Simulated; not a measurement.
# ZrPbO₃, space group Pm-3m: a calculation of the dielectric tensor and Born charges

Program: the DFT code, driven from Python.

Interactive session:
```pycon
>>> import dft as az
>>> import numpy as np
>>> lattice = az.Lattice.of(
...     [4.208933, 0.0, 0.0],
...     [0.0, 4.208933, 0.0],
...     [0.0, 0.0, 4.208933],
... )
>>> sites = [
...     ('Zr', [0.0, 0.0, 0.0]),
...     ('Pb', [0.5, 0.5, 0.5]),
...     ('O', [0.5, 0.0, 0.0]),
...     ('O', [0.0, 0.0, 0.5]),
...     ('O', [0.0, 0.5, 0.0]),
... ]
>>> system = az.Crystal(lattice=lattice)
>>> for symbol, position in sites:
...     system = system.atom(symbol, position)
...
>>> system.resolved().sites[-1]
Site(symbol='O', position=(0.0, 0.5, 0.0), moment=None, axis=None, held=None, saved=None)
>>> job = (
...     system.calculation()
...     .functional(az.Functional.LDA)
...     .kpoints(6)
...     .scf(tolerance=1e-10)
...     .occupations('fixed')
...     .dielectric()
... )
>>> out = job.run(threads=1)
DeckWarning: basis.ecutwfc = 420 eV, auto-derived from the records' recommended cutoffs: set by Zr (normal level)
>>> response = out.dielectric
>>> eps = np.asarray(response.eps_inf)
>>> print(f'mean eps_inf {np.trace(eps) / 3:.3f}, fraction of exact exchange 1/eps = {3 / np.trace(eps):.3f}')
mean eps_inf 6.999, fraction of exact exchange 1/eps = 0.143
>>> print(np.array2string(eps, precision=3, suppress_small=True))
[[ 6.999  0.     0.   ]
 [ 0.     6.999 -0.   ]
 [ 0.    -0.     6.999]]
>>> for index, (site, z) in enumerate(zip(out.lattice.sites, response.zstar_e)):
...     print('Born charge tensor of', site.symbol, index)
...     print(np.round(z, 3) + 0.0)
...
Born charge tensor of Zr 0
[[5.913 0.    0.   ]
 [0.    5.913 0.   ]
 [0.    0.    5.913]]
Born charge tensor of Pb 1
[[3.893 0.    0.   ]
 [0.    3.893 0.   ]
 [0.    0.    3.893]]
Born charge tensor of O 2
[[-4.9    0.     0.   ]
 [ 0.    -2.453  0.   ]
 [ 0.     0.    -2.453]]
Born charge tensor of O 3
[[-2.453  0.     0.   ]
 [ 0.    -2.453  0.   ]
 [ 0.     0.    -4.9  ]]
Born charge tensor of O 4
[[-2.453  0.     0.   ]
 [ 0.    -4.9    0.   ]
 [ 0.     0.    -2.453]]
>>> print(f'charge neutrality missed by {response.zstar_sum_residual_pre_e:.4f} e before the sum rule')
charge neutrality missed by 0.0115 e before the sum rule
```

Notes:
- The run is spin-unpolarised.
- The Fermi level of a run with fixed occupations marks the highest occupied state on its mesh, not mid-gap.
- Pressure is positive in compression.
- Spin-orbit coupling, which matters for elements this heavy, is left out.
- This cell is a computed structure, which may not be the phase found in nature.
- Warnings are shown shortened and without file and line.
- This is the electronic (clamped-ion) response; a semilocal gap that is too small tends to raise it. 
- Wall time of the script: 28 s on 1 thread of Intel(R) Xeon(R) 6975P-C (Granite Rapids), on a shared host, peak memory 0.74 GiB.
